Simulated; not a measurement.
# BW: what a guessed cell relaxes into

Aim: relax a trial structure of BW and see where it ends, then test the end with a random kick.

Program: an electronic-structure code. Level of theory: DFT PBE, scalar-relativistic, plane waves, PAW. These are calculated values, not measurements.

1 further run of the same task is left out (it didn't finish).

## 1. The system as given

The structure is orthorhombic, space group Cmcm (No. 63). The conventional cell has a = 3.162 Å, b = 8.482 Å, c = 3.095 Å, α = 90.00°, β = 90.00°, γ = 90.00°. B (site symmetry m2m) has 2 B at 1.86 Å and 7 W at 2.32 to 2.50 Å as nearest neighbours. Around W (site symmetry m2m) lie 7 B at 2.32 to 2.50 Å.

Structure file:

```cif
data_structure
_symmetry_space_group_name_H-M 'P 1'
_symmetry_Int_Tables_number 1
_cell_length_a 4.5262
_cell_length_b 4.5262
_cell_length_c 3.0951
_cell_angle_alpha 90.000
_cell_angle_beta 90.000
_cell_angle_gamma 139.113
_cell_volume 41.50
loop_
_atom_site_label
_atom_site_type_symbol
_atom_site_fract_x
_atom_site_fract_y
_atom_site_fract_z
_atom_site_occupancy
B1 B 0.06102 0.93898 0.75000 1
B2 B 0.93898 0.06102 0.25000 1
W1 W 0.35539 0.64461 0.75000 1
W2 W 0.64461 0.35539 0.25000 1
```

The start is a polymorph listed in a database, not an invented cell.

## 2. The guess as it stands, on a coarse mesh

Input file input.yaml:

```yaml
crystal:
  lattice:
    - [1.58090603, -4.24111557, 0.0]
    - [1.58090603, 4.24111557, 0.0]
    - [0.0, 0.0, 3.09512639]
  atoms:
    - { symbol: B, position: [0.06102185, 0.93897815, 0.75] }
    - { symbol: B, position: [0.93897815, 0.06102185, 0.25] }
    - { symbol: W, position: [0.35538524, 0.64461476, 0.75] }
    - { symbol: W, position: [0.64461476, 0.35538524, 0.25] }
basis:
  ecutwfc: 420
kpoints:
  mp_grid: { grid: [6, 6, 6] }
hamiltonian:
  xc: pbe
scf:
  occupations: { method: gaussian, width: 0.1 }
  lower_state_search: "off"
output:
  forces: true
  stress: true
  eigenvalues: true
```

Launch:

```sh
> dft run input.yaml --threads 1 --pin off --max-ram 2560MiB --backend cpu --events-out ev --progress --plain --runs-dir out
```

The log of the run, shortened:

```text
Warning: RAYON_NUM_THREADS=1 ignored (pool sized by the plan → 1); use --threads N
[...]
Pseudopotentials: kind: paw
Pseudopotential: B, paw, valence charge 3, recommended cutoff 420 eV (normal), B.paw
Pseudopotential: W, paw, valence charge 14, recommended cutoff 420 eV (normal), W.paw
Functional definition: PBE
[...]
Crystal: 4 atoms, lattice volume = 41.504 Å³
Basis set: ecut = 420 eV, 813 PW (Γ), exchange–correlation on 64×64×48 points (8 copies of the dense FFT grid, shifted against one another)
Bands: 21, of which v1, the nominal top of the filled ones, is band 17 counted from 1 (16 counted from 0)
Symmetry: 8 space group operations
Space group: Cmcm (ITA 63), of the structure as read, at distance tolerance 3.5e-5 Å
[...]
SCF converged after 6 iterations
Free energy (F): -21082.921131 eV
[...]
E sigma→0 (E₀):  -21082.915750 eV
Entropy (-TS):   -0.010761 eV (-2.690 meV/atom)
Fermi energy:    21.778349 eV
[...]
--- Forces (eV/Å), atoms counted from 1 ---
  atom   1  B      0.00000000     0.00321252     0.00000000
  atom   2  B      0.00000000    -0.00321252     0.00000000
  atom   3  W      0.00000000     0.04664729     0.00000000
  atom   4  W      0.00000000    -0.04664729     0.00000000
[...]
--- Stress (GPa, compression-positive) ---
        3.484296       0.000000       0.000000
        0.000000       5.173618       0.000000
        0.000000       0.000000       3.188908
  P = ⅓ Tr σ = 3.9489 GPa (39.489 kbar)
--- Band table (eV; the first three rows and the last of 52) ---
[... band rows left out ...]
[...]
```

Run time: 3.2 s. Hardware: 1 thread of Intel Xeon Platinum 8259CL at 2.50GHz (Skylake/Cascade Lake), shared host; peak memory 0.39 GiB.

Read-out: pressure 3.9 GPa, largest force 0.05 eV/Å, gap on this mesh none (metal). The coarse relaxation is skipped.

## 3. Full relaxation

input.yaml: that of step 2 with these lines changed.

```diff
@@ -13,3 +13,3 @@
 kpoints:
-  mp_grid: { grid: [6, 6, 6] }
+  mp_grid: { grid: [16, 16, 16] }
 hamiltonian:
@@ -18,3 +18,2 @@
   occupations: { method: gaussian, width: 0.1 }
-  lower_state_search: "off"
 output:
@@ -23 +22,10 @@
   eigenvalues: true
+  write_density: true
+  write_potential: true
+  elf: true
+  volumetric_format: npy
+relax:
+  adjacent_minimum: "off"
+  f_tol: 0.01
+  max_steps: 80
+  cell: { stress_tol: 0.05 }
```

Launch:

```sh
> dft run input.yaml --threads 1 --pin off --max-ram 2560MiB --backend cpu --events-out ev --progress --plain --runs-dir out
```

The log of the run:

```text
Warning: RAYON_NUM_THREADS=1 ignored (pool sized by the plan → 1); use --threads N
Engine: dft, x86_64-unknown-linux-gnu
[... 4 set-up lines as earlier in the session ...]
  parameter kappa = 0.804
  parameter beta = 0.06672455060314922
  exchange = pbe_x(kappa = kappa, mu = beta*pi^2/3)
  correlation = pbe_c(beta = beta)
Crystal: 4 atoms, lattice volume = 41.504 Å³
Basis set: ecut = 420 eV, 813 PW (Γ), exchange–correlation on 64×64×48 points (8 copies of the dense FFT grid, shifted against one another)
Bands: 21, of which v1, the nominal top of the filled ones, is band 17 counted from 1 (16 counted from 0)
[... 2 set-up lines as earlier in the session ...]
k-points: 657 of 4096
Non-local potential: B, projectors of the file, l = 0: 2, l = 1: 2, l = 2: 1
Non-local potential: W, projectors of the file, l = 0: 3, l = 1: 2, l = 2: 2, l = 3: 1
PAW form: soft (Blöchl's): semilocal exchange-correlation on the pseudo side does not see the compensation charge
PAW one-centre angular grid: B, 110 points (default); XC on 64 Gauss nodes
PAW one-centre angular grid: W, 590 points (default); XC on 64 Gauss nodes
Initial density: superposition of atomic densities (neutral atoms: chi_scale 0, normalization atom), corrected by the library's trained network
Initial wavefunctions: pseudopotential atomic-orbital guess
Functional: x = pbe(κ = 0.804, μ = 0.2195149727645171), c = pbe(β = 0.06672455060314922)
SCF iter   1: F=—  HF=-21082.912755 eV  |F-HF|=—  |Δ(HF+E_count)|=         —  Δρ=4.10e-3  dr2=6.15e-3  ethr=1.77e-3  ⟨swp⟩=5.2  Hψ=64226  notcnv=0
preconditioner: auto → Kerker (q_TF=auto, 2.639 Å⁻¹)  [metal: Δε(μ)=0.003 eV  Ē_g=7.518 eV  σ=0.100 eV  W_gap=0.02  n_scr=12 (ndim 8)  ℏωp=24.5 eV  f_vac=0.000  D(μ)=1.62/eV (n_scr^D=12)]
SCF iter   2: F=—  HF=-21082.911919 eV  |F-HF|=—  |Δ(HF+E_count)|=   8.35e-4  Δρ=2.12e-3  dr2=1.34e-3  ethr=1.81e-5  ⟨swp⟩=1.0  Hψ=19081  notcnv=0
SCF iter   3: F=—  HF=-21082.911814 eV  |F-HF|=—  |Δ(HF+E_count)|=   1.05e-4  Δρ=3.51e-4  dr2=2.83e-5  ethr=3.93e-6  ⟨swp⟩=2.0  Hψ=18669  notcnv=0
SCF iter   4: F=—  HF=-21082.911815 eV  |F-HF|=—  |Δ(HF+E_count)|=   6.43e-7  Δρ=4.49e-5  dr2=4.92e-7  ethr=8.32e-8  ⟨swp⟩=2.5  Hψ=20866  notcnv=0
iter 5 did not close the SCF: its close was put off for the readings that it lacked (scf_convergence_deferred on its scf_iter line)
SCF iter   5: F=-21082.911815 eV  HF=-21082.911815 eV  |F-HF|=7.39e-10  |Δ(HF+E_count)|=   4.14e-8  Δρ=6.68e-6  dr2=1.16e-8  ethr=1.45e-9  ⟨swp⟩=2.3  Hψ=20453  notcnv=0
SCF iter   6: F=-21082.911815 eV  HF=-21082.911815 eV  |F-HF|=2.18e-11  |Δ(HF+E_count)|=  5.60e-10  Δρ=9.81e-7  dr2=2.40e-10  ethr=3.42e-11  ⟨swp⟩=6.7  Hψ=83395  notcnv=0
SCF 1 converged in 6 iterations: F = -21082.911815 eV  dr2 = 2.40e-10
relax step   1: F+E_penalty+E_count = -21082.91181492 eV  Δ(F+E_penalty+E_count) = +0.000e0 eV  max|allowed force component| = 3.474e-2 eV/Å  Δτ_max = 0.0000 Å  P = +3.858 GPa  Ω = 41.504 Å³  (6 SCF iters, dr2 threshold 1.00e-7 eV, accepted)
Crystal: 4 atoms, lattice volume = 42.338 Å³
Basis set: ecut = 420 eV, 825 PW (Γ), exchange–correlation on 64×64×48 points (8 copies of the dense FFT grid, shifted against one another)
Initial density: handed on by an earlier stage of this run
Initial wavefunctions: those handed on with the density
iter 1 solved again at ethr=9.72e-6 eV; its pass at ethr=3.10e-3 eV (dr2=3.31e-3 eV) is discarded
SCF iter   1: F=—  HF=-21082.913043 eV  |F-HF|=—  |Δ(HF+E_count)|=         —  Δρ=2.32e-3  dr2=3.44e-3  ethr=9.72e-6  ⟨swp⟩=1.8  Hψ=76836  notcnv=0
preconditioner: auto → Kerker (q_TF=auto, 2.630 Å⁻¹)  [metal: Δε(μ)=0.002 eV  Ē_g=7.387 eV  σ=0.100 eV  W_gap=0.01  n_scr=12 (ndim 8)  ℏωp=24.2 eV  f_vac=0.000  D(μ)=1.74/eV (n_scr^D=12)]
SCF iter   2: F=—  HF=-21082.912342 eV  |F-HF|=—  |Δ(HF+E_count)|=   7.01e-4  Δρ=1.27e-3  dr2=9.99e-4  ethr=9.72e-6  ⟨swp⟩=2.0  Hψ=17618  notcnv=0
SCF iter   3: F=—  HF=-21082.912057 eV  |F-HF|=—  |Δ(HF+E_count)|=   2.85e-4  Δρ=1.45e-4  dr2=9.52e-6  ethr=2.94e-6  ⟨swp⟩=2.0  Hψ=19585  notcnv=0
SCF iter   4: F=—  HF=-21082.912053 eV  |F-HF|=—  |Δ(HF+E_count)|=   3.97e-6  Δρ=2.25e-5  dr2=2.00e-7  ethr=2.80e-8  ⟨swp⟩=2.0  Hψ=19904  notcnv=0
iter 5 did not close the SCF: its close was put off for the readings that it lacked (scf_convergence_deferred on its scf_iter line)
SCF iter   5: F=-21082.912053 eV  HF=-21082.912053 eV  |F-HF|=1.60e-9  |Δ(HF+E_count)|=   2.36e-8  Δρ=3.51e-6  dr2=4.34e-9  ethr=5.89e-10  ⟨swp⟩=2.2  Hψ=20838  notcnv=0
SCF iter   6: F=-21082.912053 eV  HF=-21082.912053 eV  |F-HF|=3.64e-12  |Δ(HF+E_count)|=  3.89e-10  Δρ=4.58e-7  dr2=5.19e-11  ethr=1.28e-11  ⟨swp⟩=5.4  Hψ=80097  notcnv=0
the search or the solves at the SCF's close seem to have found levels that the self-consistency loop had missed (the run counts 1). By its estimate they hold under 1e-12 electrons; where the run keeps them, the occupations were computed again with them
SCF 2 converged in 6 iterations: F = -21082.912053 eV  dr2 = 5.19e-11
relax step   2: F+E_penalty+E_count = -21082.91205309 eV  Δ(F+E_penalty+E_count) = -2.382e-4 eV  max|allowed force component| = 1.477e-1 eV/Å  Δτ_max = 0.0062 Å  P = -2.819 GPa  Ω = 42.338 Å³  energy of the carried Pulay correction = -8.422e-4 eV  (6 SCF iters, dr2 threshold 4.00e-7 eV, accepted)
Crystal: 4 atoms, lattice volume = 41.967 Å³
iter 1 solved again at ethr=1.83e-6 eV; its pass at ethr=3.10e-3 eV (dr2=6.24e-4 eV) is discarded
SCF iter   1: F=—  HF=-21082.917172 eV  |F-HF|=—  |Δ(HF+E_count)|=         —  Δρ=1.09e-3  dr2=6.36e-4  ethr=1.83e-6  ⟨swp⟩=2.0  Hψ=76860  notcnv=0
preconditioner: auto → Kerker (q_TF=auto, 2.634 Å⁻¹)  [metal: Δε(μ)=0.003 eV  Ē_g=7.460 eV  σ=0.100 eV  W_gap=0.02  n_scr=12 (ndim 8)  ℏωp=24.3 eV  f_vac=0.000  D(μ)=1.64/eV (n_scr^D=12)]
SCF iter   2: F=—  HF=-21082.917037 eV  |F-HF|=—  |Δ(HF+E_count)|=   1.36e-4  Δρ=5.93e-4  dr2=1.88e-4  ethr=1.83e-6  ⟨swp⟩=2.4  Hψ=18743  notcnv=0
SCF iter   3: F=—  HF=-21082.916979 eV  |F-HF|=—  |Δ(HF+E_count)|=   5.76e-5  Δρ=1.07e-4  dr2=8.98e-6  ethr=5.53e-7  ⟨swp⟩=2.0  Hψ=19325  notcnv=0
SCF iter   4: F=-21082.916976 eV  HF=-21082.916976 eV  |F-HF|=7.69e-8  |Δ(HF+E_count)|=   2.75e-6  Δρ=1.65e-5  dr2=1.28e-7  ethr=1.18e-9  ⟨swp⟩=8.5  Hψ=106797  notcnv=0
SCF 3 converged in 4 iterations: F = -21082.916976 eV  dr2 = 1.28e-7
relax step   3: F+E_penalty+E_count = -21082.91697635 eV  Δ(F+E_penalty+E_count) = -4.923e-3 eV  max|allowed force component| = 2.689e-2 eV/Å  Δτ_max = 0.0055 Å  P = -0.001 GPa  Ω = 41.967 Å³  energy of the carried Pulay correction = -4.694e-4 eV  (4 SCF iters, dr2 threshold 4.00e-7 eV, accepted)
Crystal: 4 atoms, lattice volume = 41.962 Å³
iter 1 solved again at ethr=1.43e-7 eV; its pass at ethr=3.10e-3 eV (dr2=4.87e-5 eV) is discarded
SCF iter   1: F=—  HF=-21082.917055 eV  |F-HF|=—  |Δ(HF+E_count)|=         —  Δρ=2.36e-4  dr2=4.94e-5  ethr=1.43e-7  ⟨swp⟩=2.0  Hψ=75713  notcnv=0
preconditioner: auto → Kerker (q_TF=auto, 2.634 Å⁻¹)  [metal: Δε(μ)=0.002 eV  Ē_g=7.454 eV  σ=0.100 eV  W_gap=0.01  n_scr=12 (ndim 8)  ℏωp=24.3 eV  f_vac=0.000  D(μ)=1.63/eV (n_scr^D=12)]
SCF iter   2: F=—  HF=-21082.917044 eV  |F-HF|=—  |Δ(HF+E_count)|=   1.01e-5  Δρ=1.39e-4  dr2=1.69e-5  ethr=1.43e-7  ⟨swp⟩=1.1  Hψ=14033  notcnv=0
SCF iter   3: F=—  HF=-21082.917039 eV  |F-HF|=—  |Δ(HF+E_count)|=   5.49e-6  Δρ=2.41e-5  dr2=6.76e-7  ethr=4.98e-8  ⟨swp⟩=2.0  Hψ=19254  notcnv=0
SCF iter   4: F=-21082.917039 eV  HF=-21082.917039 eV  |F-HF|=2.98e-9  |Δ(HF+E_count)|=   1.98e-7  Δρ=5.85e-6  dr2=8.67e-9  ethr=1.60e-10  ⟨swp⟩=7.1  Hψ=90823  notcnv=0
SCF 4 converged in 4 iterations: F = -21082.917039 eV  dr2 = 8.67e-9
relax step   4: F+E_penalty+E_count = -21082.91703880 eV  Δ(F+E_penalty+E_count) = -6.245e-5 eV  max|allowed force component| = 3.546e-3 eV/Å  Δτ_max = 0.0010 Å  P = +0.010 GPa  Ω = 41.962 Å³  energy of the carried Pulay correction = -4.650e-4 eV  (4 SCF iters, dr2 threshold 5.43e-8 eV, accepted)
Crystal: 4 atoms, lattice volume = 41.964 Å³
iter 1 solved again at ethr=3.20e-9 eV; its pass at ethr=3.10e-3 eV (dr2=1.09e-6 eV) is discarded
SCF iter   1: F=—  HF=-21082.917041 eV  |F-HF|=—  |Δ(HF+E_count)|=         —  Δρ=5.29e-5  dr2=1.21e-6  ethr=3.20e-9  ⟨swp⟩=2.3  Hψ=75963  notcnv=0
SCF iter   2: F=—  HF=-21082.917040 eV  |F-HF|=—  |Δ(HF+E_count)|=   1.87e-6  Δρ=2.96e-5  dr2=3.56e-7  ethr=3.20e-9  ⟨swp⟩=1.8  Hψ=16347  notcnv=0
SCF iter   3: F=—  HF=-21082.917039 eV  |F-HF|=—  |Δ(HF+E_count)|=   1.22e-7  Δρ=4.27e-6  dr2=8.57e-9  ethr=1.05e-9  ⟨swp⟩=2.0  Hψ=18787  notcnv=0
SCF iter   4: F=-21082.917039 eV  HF=-21082.917039 eV  |F-HF|=3.64e-11  |Δ(HF+E_count)|=   3.00e-9  Δρ=8.58e-7  dr2=1.87e-10  ethr=1.97e-11  ⟨swp⟩=7.4  Hψ=74328  notcnv=0
SCF 5 converged in 4 iterations: F = -21082.917039 eV  dr2 = 1.87e-10
relax step   5: F+E_penalty+E_count = -21082.91703949 eV  Δ(F+E_penalty+E_count) = -6.958e-7 eV  max|allowed force component| = 1.957e-3 eV/Å  Δτ_max = 0.0003 Å  P = -0.007 GPa  Ω = 41.964 Å³  energy of the carried Pulay correction = -4.671e-4 eV  (4 SCF iters, dr2 threshold 6.69e-9 eV, accepted)
Initial wavefunctions: pseudopotential atomic-orbital guess (no wavefunctions were taken with the density)
iter 1 solved again at ethr=2.92e-9 eV; its pass at ethr=3.10e-3 eV (dr2=9.93e-7 eV) is discarded
SCF iter   1: F=—  HF=-21082.917515 eV  |F-HF|=—  |Δ(HF+E_count)|=         —  Δρ=7.77e-5  dr2=1.04e-7  ethr=2.92e-9  ⟨swp⟩=4.0  Hψ=110705  notcnv=0
SCF iter   2: F=—  HF=-21082.917516 eV  |F-HF|=—  |Δ(HF+E_count)|=   5.21e-7  Δρ=3.99e-5  dr2=2.76e-8  ethr=3.06e-10  ⟨swp⟩=1.2  Hψ=14731  notcnv=0
SCF iter   3: F=—  HF=-21082.917516 eV  |F-HF|=—  |Δ(HF+E_count)|=   7.35e-7  Δρ=1.05e-6  dr2=1.06e-10  ethr=8.10e-11  ⟨swp⟩=2.0  Hψ=25008  notcnv=0
SCF iter   4: F=-21082.917516 eV  HF=-21082.917516 eV  |F-HF|=2.18e-11  |Δ(HF+E_count)|=  1.35e-10  Δρ=3.25e-7  dr2=1.25e-11  ethr=1.00e-12  ⟨swp⟩=7.0  Hψ=68051  notcnv=0
SCF 6 converged in 4 iterations: F = -21082.917516 eV  dr2 = 1.25e-11
relax step   6: F+E_penalty+E_count = -21082.91751628 eV  Δ(F+E_penalty+E_count) = -4.768e-4 eV  max|allowed force component| = 2.021e-3 eV/Å  Δτ_max = 0.0000 Å  P = +0.002 GPa  Ω = 41.964 Å³  stress off target by 1.26e-2 GPa  SCF on the basis re-selected at this cell (its energy is not comparable with the rows above)  (4 SCF iters)
basis re-selected at this cell: Δ(F+E_penalty+E_count) = -4.768e-4 eV, ΔP = +0.008 GPa vs the last step (what re-selecting the basis moved, of the pressure what is left beyond the Pulay correction that the steps carried, after the strain that the cell walked since its last selection, with what the two solves' SCF thresholds leave and, on support functions, any second-order correction that the steps lacked; it is no measure of the basis error at this ecutwfc). This SCF's stress stands 1.26e-2 GPa from its target on what of the cell is left free (relax.cell.stress_tol is 5.00e-2 GPa) and its largest allowed force component is 2.02e-3 eV/Å (relax.f_tol is 1.00e-2 eV/Å): within both
SCF converged after 4 iterations
Free energy (F): -21082.917516 eV
Harris-Foulkes:  -21082.917516 eV  (|F-HF|=2.18e-11)
Internal energy: -21082.909378 eV  (E = F + TS)
E sigma→0 (E₀):  -21082.913447 eV
Entropy (-TS):   -0.008139 eV (-2.035 meV/atom)
Fermi energy:    21.502228 eV
--- Per-component energies (eV) ---
  E_band       = -132.847101
  E_kinetic    = 1005.035231
  E_local      = -1302.947404  (includes V_loc(G=0)·N_el)
  E_nonlocal   = 22.020194
  E_hartree    = 478.671623
  E_xc         = -601.352167
  E_vxc        = -558.170596  (∫ρ·V_xc dr)
  E_paw        = -17282.540433  (= ΣΔE_a)
  E_vpaw       = -256.127702  (= ΣTr[D̂ρ^β])
  E_aug_tail   = -0.000125  (compensation charges beyond the density's cutoff)
  E_ewald      = -3401.796298
  E_smearing   = -0.008139  (= −TS)
  E_closure    = 0.000000  (closes the sum)
  Σ components = -21082.917516   (vs F -21082.917516, Δ=0.00e0)
--- Forces (eV/Å), atoms counted from 1 ---
  atom   1  B      0.00000000     0.00012128    -0.00000000
  atom   2  B      0.00000000    -0.00012128     0.00000000
  atom   3  W      0.00000000    -0.00202062     0.00000000
  atom   4  W      0.00000000     0.00202062    -0.00000000
  max |Σ_I F_I| component: 0.00e0 eV/Å
--- Stress (GPa, compression-positive) ---
        0.012637       0.000000       0.000000
        0.000000       0.004587      -0.000000
        0.000000      -0.000000      -0.012144
  P = ⅓ Tr σ = 0.0017 GPa (0.017 kbar)
--- Band table (eV; the first three rows and the last of 657) ---
  k-point 0: bands = ["-53.0942", "-52.9936", "-17.7692", "-17.4055", "-17.3962", "-17.1849", "-17.0100", "-16.9931", "7.3691", "12.5761", "16.0586", "16.4708", "16.8073", "17.0091", "18.7287", "20.1927", "20.7686", "21.4816", "22.6433", "22.6522", "23.7160"]
  k-point 1: bands = ["-53.0928", "-52.9941", "-17.7614", "-17.4049", "-17.4022", "-17.1857", "-17.0252", "-16.9987", "7.4358", "12.6395", "15.8835", "16.5245", "16.7600", "17.0827", "18.6549", "19.9958", "20.7571", "21.5588", "22.5865", "22.6774", "23.6807"]
  k-point 2: bands = ["-53.0887", "-52.9956", "-17.7384", "-17.4289", "-17.3926", "-17.1885", "-17.0686", "-17.0157", "7.6326", "12.8209", "15.4369", "16.6343", "16.6770", "17.2471", "18.4382", "19.4831", "20.7565", "21.7771", "22.5494", "22.7540", "23.6236"]
  k-point 656: bands = ["-53.0319", "-53.0319", "-17.8055", "-17.8055", "-17.2644", "-17.2644", "-17.0432", "-17.0432", "10.9584", "10.9584", "15.5414", "15.5414", "17.5647", "17.5647", "18.2436", "18.2436", "20.3482", "20.3482", "21.5115", "21.5115", "24.0131"]
--- Relaxed structure (5 steps of the walk, 5 accepted, 1 SCFs on fresh bases) ---
  F+E_penalty+E_count = -21082.91751628 eV   max|allowed force component| = 2.021e-3 eV/Å   (the final SCF, on the basis selected at the relaxed cell)
  cell:  # Å, volume = 41.9645 Å³
    - [1.5896861955882562, -4.252663701566918, 0.0]
    - [1.5896861955882562, 4.252663701566918, 0.0]
    - [0.0, 0.0, 3.103697672856527]
  atoms:
    - { symbol: B, position: [0.06093382389065605, 0.9390661761093437, 0.7499999999999999] }
    - { symbol: B, position: [0.9390661761093437, 0.06093382389065605, 0.25] }
    - { symbol: W, position: [0.3553561748327906, 0.6446438251672092, 0.7499999999999999] }
    - { symbol: W, position: [0.6446438251672092, 0.3553561748327906, 0.25] }
```

Run time: 3.2 min. Hardware: 1 thread of Intel Xeon Platinum 8259CL at 2.50GHz (Skylake/Cascade Lake), shared host; peak memory 0.81 GiB.

Step by step:

| step | E - E(step 1) (eV/cell) | largest force component (eV/Å) | pressure (GPa) | volume (Å³) |
| --- | --- | --- | --- | --- |
| 1 | 0.0000 | 0.0347 | 3.86 | 41.50 |
| 2 | -0.0002 | 0.1477 | -2.82 | 42.34 |
| 3 | -0.0052 | 0.0269 | 0.00 | 41.97 |
| 4 | -0.0052 | 0.0035 | 0.01 | 41.96 |
| 5 | -0.0052 | 0.0020 | -0.01 | 41.96 |
| 6 | -0.0057 | 0.0020 | 0.00 | 41.96 |

Step 1 is the start. Step 6 repeats the geometry before it on a plane-wave basis chosen anew for that cell, so its energy need not be comparable with the rows above.

Lengths and angles in the start's conventional setting:

|  | before | after | change |
| --- | --- | --- | --- |
| a (Å) | 3.162 | 3.179 | +0.6 % |
| b (Å) | 8.482 | 8.505 | +0.3 % |
| c (Å) | 3.095 | 3.104 | +0.3 % |
| volume (Å³/atom) | 10.38 | 10.49 | +1.1 % |
| shortest distance (Å) | 1.862 | 1.866 | +0.2 % |
| space group (0.01 Å) | Cmcm | Cmcm | same |

Forces and stress were held to the start's 8 operations: a distortion of lower symmetry was not tested.

The maps below are laid out on this run's own conventional cell (a, b, c = 3.179, 8.505, 3.104 Å).

Density in a lattice plane of the grid's cell (edges 8.51 and 3.10 Å, at 0.000 of the third edge), which holds B and W.

Ten even steps from '0' (0.24 e/Å³) to '9' (5.18 e/Å³):
```
000000000000016995000000
000000000000018888100000
000000000000016995000000
000000012210001221000000
000000059961000000000000
000000188881000000000000
000000059961000000000000
000000012210001221000000
```
Columns run along the first of these edges and rows up along the second, over one cell in 24 and 8 even steps from the bottom left corner. Atoms in the plane (fractional): B at (0.94, 0.75), B at (0.06, 0.25), W at (0.64, 0.75), W at (0.36, 0.25).

ELF in the same plane.

Values, 6 rows by 12 columns:
```
0.47 0.45 0.35 0.40 0.25 0.28 0.23 0.67 0.41 0.28 0.61 0.13
0.47 0.45 0.35 0.40 0.25 0.28 0.23 0.67 0.41 0.28 0.61 0.13
0.74 0.63 0.52 0.22 0.48 0.31 0.33 0.31 0.48 0.22 0.52 0.63
0.47 0.13 0.61 0.28 0.41 0.67 0.23 0.28 0.25 0.40 0.35 0.45
0.47 0.13 0.61 0.28 0.41 0.67 0.23 0.28 0.25 0.40 0.35 0.45
0.74 0.63 0.52 0.22 0.48 0.31 0.33 0.31 0.48 0.22 0.52 0.63
```
Columns run along the first of these edges and rows up along the second, over one cell in 12 and 6 even steps from the bottom left corner. Atoms in the plane (fractional): B at (0.94, 0.75), B at (0.06, 0.25), W at (0.64, 0.75), W at (0.36, 0.25).

Both are smooth fields of the valence electrons: close to the nuclei they are not physical.

Outside the cores ELF peaks at 0.74 on the B–B line, 0.9 Å from B; 0.68 beside B, off the lines to its neighbours, 0.9 Å from B; 0.65 on the B–W line, 0.8 Å from B.

(Continued in part 2 of 3.)
